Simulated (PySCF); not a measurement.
# SnSe (SMILES [Se][Sn]): BHLYP/def2-TZVP (core potential)

What is the energy change on altering one bond length of SnSe at BHLYP/def2-TZVP (core potential)? 

Program for the calculation: PySCF 2.14.0.

1 further run of the same task is left out (set aside as unsound or not needed). Runs told in other sessions of the task aren't counted.

**1. The structure to begin with**

SnSe: 2 atoms, total charge 0, spin state singlet. SMILES: `[Se][Sn]`. Geometry: a GFN2-xTB relaxation, a rough one for these elements and not checked as a minimum.

Bond lengths: Se1–Sn2 2.338 Å.

**2. The energy at BHLYP/def2-TZVP (core potential)**

File input.py:

```python
# SnSe
from pyscf import gto, dft

mol = gto.Mole()
mol.atom = '''
Se     0.000000     0.000000     0.000000
Sn     0.000000     0.000000     2.338340
'''
mol.basis = 'def2-tzvp'
mol.ecp = {'Sn': 'def2-svp'}
mol.verbose = 3
mol.max_memory = 1860
mol.build()

calc0 = dft.RKS(mol, xc='bhandhlyp')
calc0.grids.level = 5
calc0.conv_tol = 1e-10
calc0.kernel()
if not calc0.converged:
    calc0 = calc0.newton().run(calc0.mo_coeff, calc0.mo_occ)

e_final = calc0.e_tot
print('Final energy', e_final)
```

Started as:

```bash
OMP_NUM_THREADS=1 python input.py
```

The program printed:

```text
<dir> SyntaxWarning: invalid escape sequence '\W'
  S = {(paw_set(r)[0], bool(re.search(r"spin_orbit\W+true|paw_fr", str((r.get("files") or {}).get("input") or "")) or re.search("(?i)spin.orbit\W+(value\W+)?(true|yes)|value\W+spin-orbit", json.dumps(r.get("inputs"), default=str)))) for r in records}
converged SCF energy = -2615.82800185023
Final energy -2615.828001850231
```

Run time: 12 s. Hardware: 1 thread of Arm Neoverse V1, shared host; peak memory 0.47 GiB.

**3. The distorted shape**

File run.py:

```python
from pyscf import gto, dft

mol = gto.Mole()
mol.atom = 'Se 0.000000 0.000000 -0.350760; Sn 0.000000 0.000000 2.338340'
mol.ecp = {'Sn': 'def2-svp'}
mol.basis = 'def2-tzvp'
mol.max_memory = 1860
mol.verbose = 4
mol.build()

ks = dft.RKS(mol)
ks.xc = 'bhandhlyp'
ks.conv_tol = 1e-10
ks.grids.level = 5
ks.kernel()
if not ks.converged:
    ks = ks.newton().run(ks.mo_coeff, ks.mo_occ)

e_tot = ks.e_tot
print('E = %.10f Eh' % e_tot)
```

Started as:

```bash
OMP_NUM_THREADS=1 python run.py
```

The program printed:

```text
<dir> SyntaxWarning: invalid escape sequence '\W'
  S = {(paw_set(r)[0], bool(re.search(r"spin_orbit\W+true|paw_fr", str((r.get("files") or {}).get("input") or "")) or re.search("(?i)spin.orbit\W+(value\W+)?(true|yes)|value\W+spin-orbit", json.dumps(r.get("inputs"), default=str)))) for r in records}

PySCF version 2.14.0

[INPUT] num. atoms = 2
[INPUT] num. electrons = 56
[INPUT] charge = 0
[INPUT] spin (= nelec alpha-beta = 2S) = 0
[INPUT] symmetry False subgroup None
[INPUT] Mole.unit = angstrom
[INPUT] Symbol           X                Y                Z      unit          X                Y                Z       unit  Magmom
[INPUT]  1 Se     0.000000000000   0.000000000000  -0.350760000000 AA    0.000000000000   0.000000000000  -0.662840335452 Bohr   0.0
[INPUT]  2 Sn     0.000000000000   0.000000000000   2.338340000000 AA    0.000000000000   0.000000000000   4.418822186115 Bohr   0.0

nuclear repulsion = 147.195921969492
number of shells = 32
number of NR pGTOs = 194
number of NR cGTOs = 98
basis = def2-tzvp
ecp = {'Sn': 'def2-svp'}

******** <class 'pyscf.dft.rks.RKS'> ********
method = RKS
initial guess = minao
damping factor = 0
level_shift factor = 0
DIIS = <class 'pyscf.scf.diis.CDIIS'>
diis_start_cycle = 1
diis_space = 8
diis_damp = 0
SCF conv_tol = 1e-10
SCF conv_tol_grad = None
SCF max_cycles = 50
direct_scf = True
direct_scf_tol = 1e-13
XC library pyscf.dft.libxc version 7.0.0
    S. Lehtola, C. Steigemann, M. J.T. Oliveira, and M. A.L. Marques.,  SoftwareX 7, 1–5 (2018)
XC functionals = bhandhlyp
    Defined through Gaussian implementation.
radial grids:
    Treutler-Ahlrichs [JCP 102, 346 (1995); DOI:10.1063/1.469408] (M4) radial grids

becke partition: Becke, JCP 88, 2547 (1988); DOI:10.1063/1.454033
pruning grids: <function nwchem_prune>
grids dens level: 5
symmetrized grids: False
atomic radii adjust function: <function treutler_atomic_radii_adjust>
small_rho_cutoff = 0
Set gradient conv threshold to 1e-05
Initial guess from minao.
tot grids = 91744
init E= -2577.79642453608
  HOMO = -0.620758236819614  LUMO = -0.488563684697681  gap/eV = 3.59720
cycle= 1 E= -2612.72164665062  delta_E= -34.9  |g|= 3.11  |ddm|= 30.3
  HOMO = -0.123461924559963  LUMO = -0.0210836700525284  gap/eV = 2.78585
cycle= 2 E= -2545.26308358642  delta_E= 67.5  |g|=   10  |ddm|= 16.6
  HOMO = -0.300345685911648  LUMO = -0.0731352971966732  gap/eV = 6.18271
cycle= 3 E= -2615.3277515278  delta_E= -70.1  |g|=  1.1  |ddm|= 14.9
  HOMO = -0.14220203604424  LUMO = -0.0499392113587052  gap/eV = 2.51060
cycle= 4 E= -2615.40367817016  delta_E= -0.0759  |g|= 1.15  |ddm|=  2.3
  HOMO = -0.256963317945057  LUMO = -0.0834450280579411  gap/eV = 4.72167
cycle= 5 E= -2615.76507878876  delta_E= -0.361  |g|= 0.248  |ddm|= 1.23
  HOMO = -0.252689885349768  LUMO = -0.0966731144035491  gap/eV = 4.24543
cycle= 6 E= -2615.79336228435  delta_E= -0.0283  |g|= 0.0514  |ddm|= 0.412
  HOMO = -0.26244507000984  LUMO = -0.0930153173178633  gap/eV = 4.61042
cycle= 7 E= -2615.79317191443  delta_E= 0.00019  |g|= 0.0365  |ddm|= 0.0604
  HOMO = -0.260749730105447  LUMO = -0.0922819597263994  gap/eV = 4.58424
cycle= 8 E= -2615.79374061421  delta_E= -0.000569  |g|= 0.0078  |ddm|= 0.0405
  HOMO = -0.260256530824055  LUMO = -0.0923660657456952  gap/eV = 4.56853
cycle= 9 E= -2615.79376609552  delta_E= -2.55e-05  |g|= 0.0023  |ddm|= 0.00921
  HOMO = -0.260159210543377  LUMO = -0.0924431728626454  gap/eV = 4.56379
cycle= 10 E= -2615.79376876857  delta_E= -2.67e-06  |g|= 0.000313  |ddm|= 0.00353
  HOMO = -0.260160621545303  LUMO = -0.092444605507447  gap/eV = 4.56379
cycle= 11 E= -2615.79376885717  delta_E= -8.86e-08  |g|= 3.44e-05  |ddm|= 0.00106
  HOMO = -0.260160664757068  LUMO = -0.0924479408834558  gap/eV = 4.56370
cycle= 12 E= -2615.79376885818  delta_E= -1.01e-09  |g|= 1.61e-05  |ddm|= 0.000124
  HOMO = -0.260157953425642  LUMO = -0.0924473038563162  gap/eV = 4.56364
cycle= 13 E= -2615.79376885829  delta_E= -1.06e-10  |g|= 1.7e-06  |ddm|= 2.99e-05
  HOMO = -0.260158135191142  LUMO = -0.0924475006327755  gap/eV = 4.56364
cycle= 14 E= -2615.79376885829  delta_E= 4.55e-13  |g|= 5.1e-07  |ddm|= 5.48e-06
  HOMO = -0.260158072070902  LUMO = -0.0924474841444243  gap/eV = 4.56364
Extra cycle  E= -2615.7937688583  delta_E= -1.09e-11  |g|= 4.16e-07  |ddm|= 1.04e-06
converged SCF energy = -2615.7937688583
E = -2615.7937688583 Eh
```

It took 12 s on 1 thread of Arm Neoverse V1, shared host; peak memory 0.47 GiB.

**4. Results**

At BHLYP/def2-TZVP (core potential):

| quantity | value |
| --- | --- |
| first shape: total energy | -2615.82800 Eh |
| first shape: dipole moment | 3.49 D |
| first shape: HOMO energy | -7.80 eV |
| first shape: LUMO energy | -1.88 eV |
| first shape: HOMO–LUMO gap | 5.92 eV |
| distorted shape: total energy | -2615.79377 Eh |
| distorted shape: dipole moment | 5.13 D |
| distorted shape: HOMO energy | -7.08 eV |
| distorted shape: LUMO energy | -2.52 eV |
| distorted shape: HOMO–LUMO gap | 4.56 eV |
| energy change with the Se1–Sn2 bond stretched from 2.338 to 2.689 Å | 0.932 eV |

In words: With the Se1–Sn2 bond stretched from 2.338 to 2.689 Å the energy rises by 0.93 eV (21.5 kcal/mol). The first shape isn't relaxed at this level, so the change isn't measured from a minimum.
